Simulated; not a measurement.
# Hf2Cu: stress in a strained cell

Aim: deform Hf2Cu (zz strain of -1 %) and compute stress, forces and field gradients with LAPW, PAW and all-electron datasets made for the crystal.

Method: DFT PBEsol, scalar-relativistic.

### 1 Starting point

Symmetry: I4/mmm, No. 139, tetragonal system. The conventional cell has a = 3.170 Å, b = 3.170 Å, c = 11.133 Å, α = 90.00°, β = 90.00°, γ = 90.00°. Around Hf (site symmetry 4mm) lie 4 Cu at 2.86 Å and 8 Hf at 3.01 to 3.17 Å. Cu (site symmetry 4/mmm) is surrounded by 8 Hf at 2.86 Å and 4 Cu at 3.17 Å.

Structure file:

```cif
data_structure
_symmetry_space_group_name_H-M 'P 1'
_symmetry_Int_Tables_number 1
_cell_length_a 6.0009
_cell_length_b 6.0009
_cell_length_c 6.0009
_cell_angle_alpha 149.375
_cell_angle_beta 149.375
_cell_angle_gamma 43.860
_cell_volume 55.92
loop_
_atom_site_label
_atom_site_type_symbol
_atom_site_fract_x
_atom_site_fract_y
_atom_site_fract_z
_atom_site_occupancy
Hf1 Hf 0.34000 0.34000 0.00000 1
Hf2 Hf 0.66000 0.66000 0.00000 1
Cu1 Cu 0.00000 0.00000 0.00000 1
```

Atoms are numbered in the order of the input: Hf1, Hf2, Cu3.

### 2 The deformed structure

Space group I4/mmm before, I4/mmm after.

### 3 All-electron LAPW

input.yaml

```yaml
crystal:
  lattice:
    - [-1.58475, 1.58475, 5.5109835]
    - [1.58475, -1.58475, 5.5109835]
    - [1.58475, 1.58475, -5.5109835]
  atoms:
    - { symbol: Hf, position: [0.34, 0.34, 0.0] }
    - { symbol: Hf, position: [0.66, 0.66, 0.0] }
    - { symbol: Cu, position: [0.0, 0.0, 0.0] }
kpoints:
  mp_grid: { grid: [16, 16, 16] }
  band_path:
    path:
      - [0.0, 0.0, 0.0]
      - [0.0, 0.0, 0.5]
      - [0.25, 0.25, 0.25]
      - [0.0, 0.5, 0.0]
      - [0.0, 0.0, 0.0]
      - [0.5, 0.5, -0.5]
      - [0.2706729906, 0.7293270094, -0.2706729906]
      - [-0.2706729906, 0.2706729906, 0.2706729906]
      - [0.0, 0.0, 0.0]
    npoints: 5
scf:
  occupations: { method: fermi_dirac, width: 0.03 }
hamiltonian:
  xc: pbesol
  pseudopotentials: { kind: all_electron, lapw: { basis_error: 0.001 } }
output:
  forces: true
  stress: true
  eigenvalues: true
```

Started as:

```sh
> dft run input.yaml --threads 1 --pin off --max-ram 4096MiB --backend cpu --events-out ev --progress --plain --runs-dir out
```

Output, shortened:

```text
LAPW: plane waves up to 8.067 Å⁻¹, error target 1.0e-3 eV per atom; small_component_spin mean_spin; Cu in spheres of 1.375 Å, 19 of its electrons in bands, Dirac shells []; Hf in spheres of 1.477 Å, 36 of its electrons in bands, Dirac shells []
[...]
Pseudopotentials: kind: all_electron
Pseudopotential: Hf, LAPW, valence charge 36, Koelling and Harmon's equation, gaussian nucleus
Pseudopotential: Cu, LAPW, valence charge 19, Koelling and Harmon's equation, gaussian nucleus
Functional definition: PBEsol
[...]
Crystal: 3 atoms, lattice volume = 55.362 Å³
Basis set: ecut = 247.93277370826442 eV, 487 PW (Γ), FFT grids on a1+a3, a2+a3, a3, exchange–correlation at level 2
Bands: 55, of which v1, the nominal top of the filled ones, is band 46 counted from 1 (45 counted from 0)
Symmetry: 16 space group operations
Space group: I4/mmm (ITA 139), of the structure as read, at distance tolerance 3.8e-5 Å
k-points: 349 of 4096
[...]
SCF iter   1: F=—  HF=-865256.347709 eV  |F-HF|=—  |Δ(HF+E_count)|=         —  Δρ=1.01e-1  dr2=1.97e1  ethr=2.16e-2  ⟨swp⟩=2.0  Hψ=117173  notcnv=0
[...]
the basis was enlarged: its passes take 830.8 KiB over the memory plan, 1 of 1 planned eigensolver slots
[...]
SCF iter  14: F=-865252.192595 eV  HF=-865252.192595 eV  |F-HF|=1.61e-8  |Δ(HF+E_count)|=   1.62e-7  Δρ=5.03e-6  dr2=1.69e-8  ethr=7.16e-10  ⟨swp⟩=2.0  Hψ=57149  notcnv=0
[...]
NSCF: frozen V_eff on 41 k-points
SCF converged after 14 iterations
Free energy (F): -865252.192595 eV
[...]
E sigma→0 (E₀):  -865252.190393 eV
Entropy (-TS):   -0.004404 eV (-1.468 meV/atom)
Fermi energy:    19.775164 eV
[...]
--- Forces (eV/Å), atoms counted from 1 ---
  atom   1  Hf     0.00000000    -0.00000000     0.75547058
  atom   2  Hf    -0.00000000    -0.00000000    -0.75547058
  atom   3  Cu    -0.00000000     0.00000000    -0.00000000
[...]
--- Stress (GPa, compression-positive) ---
       -2.293634       0.000000      -0.000000
        0.000000      -2.293634       0.000000
       -0.000000       0.000000      -1.042235
  P = ⅓ Tr σ = -1.8765 GPa (-18.765 kbar)
--- Band table (eV; the first three rows and the last of 349) ---
[...]
```

It took 2.7 min on 1 thread of Intel Xeon 6975P-C (Granite Rapids), shared host; peak memory 2.1 GiB.

This run gives: pressure -1.88 GPa; no gap; largest force 0.755 eV/Å.

### 4 PAW on the default files

input.yaml

```yaml
crystal:
  lattice:
    - [-1.58475, 1.58475, 5.5109835]
    - [1.58475, -1.58475, 5.5109835]
    - [1.58475, 1.58475, -5.5109835]
  atoms:
    - { symbol: Hf, position: [0.34, 0.34, 0.0] }
    - { symbol: Hf, position: [0.66, 0.66, 0.0] }
    - { symbol: Cu, position: [0.0, 0.0, 0.0] }
kpoints:
  mp_grid: { grid: [16, 16, 16] }
scf:
  occupations: { method: fermi_dirac, width: 0.03 }
hamiltonian:
  xc: pbesol
  pseudopotentials: { kind: paw }
output:
  forces: true
  stress: true
  eigenvalues: true
  efg: { contact_densities: true }
```

Started as:

```sh
> dft run input.yaml --threads 1 --pin off --max-ram 4096MiB --backend cpu --events-out ev --progress --plain --runs-dir out
```

Output, shortened:

```text
[...]
Hf: output.efg is read without spin–orbit coupling, which moves field gradients at and beside such atoms by some per cent and up to a factor of two; PAW files take it under magnetization.noncollinear and magnetization.spin_orbit
[...]
Pseudopotentials: kind: paw
Pseudopotential: Hf, paw, valence charge 26, recommended cutoff 420 eV (normal)
Pseudopotential: Cu, paw, valence charge 19, recommended cutoff 420 eV (normal)
[... 1 set-up line as earlier in the session ...]
[...]
Crystal: 3 atoms, lattice volume = 55.362 Å³
Basis set: ecut = 420 eV, 1087 PW (Γ), FFT grids on a1+a3, a2+a3, a3, exchange–correlation on 48×48×80 points (8 copies of the dense FFT grid, shifted against one another)
Bands: 43, of which v1, the nominal top of the filled ones, is band 36 counted from 1 (35 counted from 0)
[... 2 set-up lines as earlier in the session ...]
k-points: 349 of 4096
[...]
WARN: eigensolver did not converge (k=294): 1 band(s) unlocked after 197 sweeps at occupation × residual norm < 6.67e-6 eV (lowest unlocked band 4, counted from 0, weighed at 2.000 electrons; max residual 1.28e-4 eV among the unlocked bands, 1.28e-4 eV over every band, not weighted by [...]
E sigma→0 (E₀):  -37785.252510 eV
Entropy (-TS):   -0.004405 eV (-1.468 meV/atom)
Fermi energy:    19.552548 eV
[...]
--- Forces (eV/Å), atoms counted from 1 ---
  atom   1  Hf     0.00000000     0.00000000     0.75454113
  atom   2  Hf     0.00000000     0.00000000    -0.75454113
  atom   3  Cu    -0.00000000     0.00000000    -0.00000000
[...]
--- Stress (GPa, compression-positive) ---
       -2.319271       0.000000       0.000000
        0.000000      -2.319271       0.000000
       -0.000000      -0.000000      -1.059299
  P = ⅓ Tr σ = -1.8993 GPa (-18.993 kbar)
--- PAW observables at the nuclei: V_zz in 10²¹ V/m², potentials from the cell's mean, atoms counted from 1 ---
  atom   1  Hf V_zz =    +1.852131   η = 0.0000   by run symmetry: allowed
            electrostatic potential = -14183.304124 V   contact ρ = 7519150.139809 e/Å³
  atom   2  Hf V_zz =    +1.852131   η = 0.0000   by run symmetry: allowed
            electrostatic potential = -14183.304124 V   contact ρ = 7519150.139809 e/Å³
  atom   3  Cu V_zz =    -4.201309   η = 0.0000   by run symmetry: allowed
            electrostatic potential = -3764.221963 V   contact ρ = 147268.985401 e/Å³
--- Band table (eV; the first three rows and the last of 349) ---
[...]
```

Run time: 28 s. Hardware: 1 thread of Intel Xeon 6975P-C (Granite Rapids), shared host; peak memory 0.92 GiB.

This run gives: pressure -1.90 GPa; no gap; largest force 0.755 eV/Å; Vzz Hf1 1.85 (η = 0.00), Cu3 -4.20 (η = 0.00) (10²¹ V/m²).

### 5 Datasets made for this crystal

input.yaml, as its differences from that of step 4:

```diff
@@ -15,3 +15,3 @@
   xc: pbesol
-  pseudopotentials: { kind: paw }
+  pseudopotentials: { kind: all_electron, datasets: crystal }
 output:
```

Started as:

```sh
> dft run input.yaml --threads 1 --pin off --max-ram 4096MiB --backend cpu --events-out ev --progress --plain --runs-dir out
```

Output, shortened:

```text
[...]
band count auto-derived: 41 (N_el = 63.0; filled up to band 32; 38 by the electrons, moments and atoms)
Hf: output.efg is read without spin–orbit coupling, which moves field gradients at and beside such atoms by some per cent and up to a factor of two; PAW files take it under magnetization.noncollinear and magnetization.spin_orbit
[...]
[... 1 set-up line as earlier in the session ...]
Pseudopotential: Hf, paw, valence charge 26, recommended cutoff 400 eV (normal), Koelling and Harmon's equation, gaussian nucleus
Pseudopotential: Cu, paw, valence charge 11, recommended cutoff 400 eV (normal), Koelling and Harmon's equation, gaussian nucleus
[... 1 set-up line as earlier in the session ...]
[...]
Crystal: 3 atoms, lattice volume = 55.362 Å³
Basis set: ecut = 400 eV, 997 PW (Γ), FFT grids on a1+a3, a2+a3, a3, exchange–correlation on 48×48×80 points (8 copies of the dense FFT grid, shifted against one another)
[...]
  atom   1  Hf     0.00000000     0.00000000     0.75542434
  atom   2  Hf    -0.00000000    -0.00000000    -0.75542434
  atom   3  Cu    -0.00000000     0.00000000     0.00000000
[...]
--- Stress (GPa, compression-positive) ---
       -2.295535      -0.000000      -0.000000
       -0.000000      -2.295535       0.000000
        0.000000       0.000000      -1.043959
  P = ⅓ Tr σ = -1.8783 GPa (-18.783 kbar)
--- PAW observables at the nuclei: V_zz in 10²¹ V/m², potentials from the cell's mean, atoms counted from 1 ---
  atom   1  Hf V_zz =    +1.894683   η = 0.0000   by run symmetry: allowed
            electrostatic potential = -14180.609707 V   contact ρ = 7515637.528013 e/Å³
  atom   2  Hf V_zz =    +1.894683   η = 0.0000   by run symmetry: allowed
            electrostatic potential = -14180.609707 V   contact ρ = 7515637.528013 e/Å³
  atom   3  Cu V_zz =    -4.299667   η = 0.0000   by run symmetry: allowed
            electrostatic potential = -3762.746047 V   contact ρ = 147339.374401 e/Å³
--- Band table (eV; the first three rows and the last of 349) ---
[...]
```

Wall time 2 min (1 thread of Intel Xeon 6975P-C (Granite Rapids), shared host); peak memory 2.4 GiB.

Read from it: pressure -1.88 GPa; no gap; largest force 0.755 eV/Å; Vzz Hf1 1.89 (η = 0.00), Cu3 -4.30 (η = 0.00) (10²¹ V/m²).

### 6 Side by side

Stress (GPa, compression positive):

```csv
method,xx,yy,zz,yz,xz,xy
LAPW,-2.29,-2.29,-1.04,0.00,0.00,0.00
PAW,-2.32,-2.32,-1.06,0.00,0.00,0.00
crystal datasets,-2.30,-2.30,-1.04,0.00,0.00,0.00
```

Forces (eV/Å):

```csv
atom,LAPW x,LAPW y,LAPW z,PAW x,PAW y,PAW z,crystal datasets x,crystal datasets y,crystal datasets z
Hf1,0.000,0.000,0.755,0.000,0.000,0.755,0.000,0.000,0.755
Hf2,0.000,0.000,-0.755,0.000,0.000,-0.755,0.000,0.000,-0.755
Cu3,0.000,0.000,0.000,0.000,0.000,0.000,0.000,0.000,0.000
```

| method | pressure (GPa) | largest force (eV/Å) | Vzz Hf1 (10²¹ V/m²) | Vzz Cu3 (10²¹ V/m²) | SCF cycles, by the record's count |
| --- | --- | --- | --- | --- | --- |
| LAPW | -1.88 | 0.755 | – | – | 14 |
| PAW | -1.90 | 0.755 | 1.85 | -4.20 | 8 |
| crystal datasets | -1.88 | 0.755 | 1.89 | -4.30 | 13 |

### 7 What came out

| quantity | value |
| --- | --- |
| pressure | LAPW -1.88, PAW -1.90, crystal datasets -1.88 GPa |
| largest shear or deviatoric stress (LAPW) | 0.83 GPa |

In words: The largest part of the stress beyond the pressure is 0.83 GPa in size, in the zz component; the atoms are carried along and not relaxed. No run of the undeformed cell stands beside it, so pressure and stress hold what the given cell had before the change, as far as its symmetry allows. PAW: stress within 0.03 GPa of LAPW, forces within 1 meV/Å. Crystal datasets: stress within 0.01 GPa of LAPW, forces within 1 meV/Å. Spin-orbit coupling is left out, though the cell holds Hf; in elements this heavy it can shift bands and gaps by tenths of an eV.
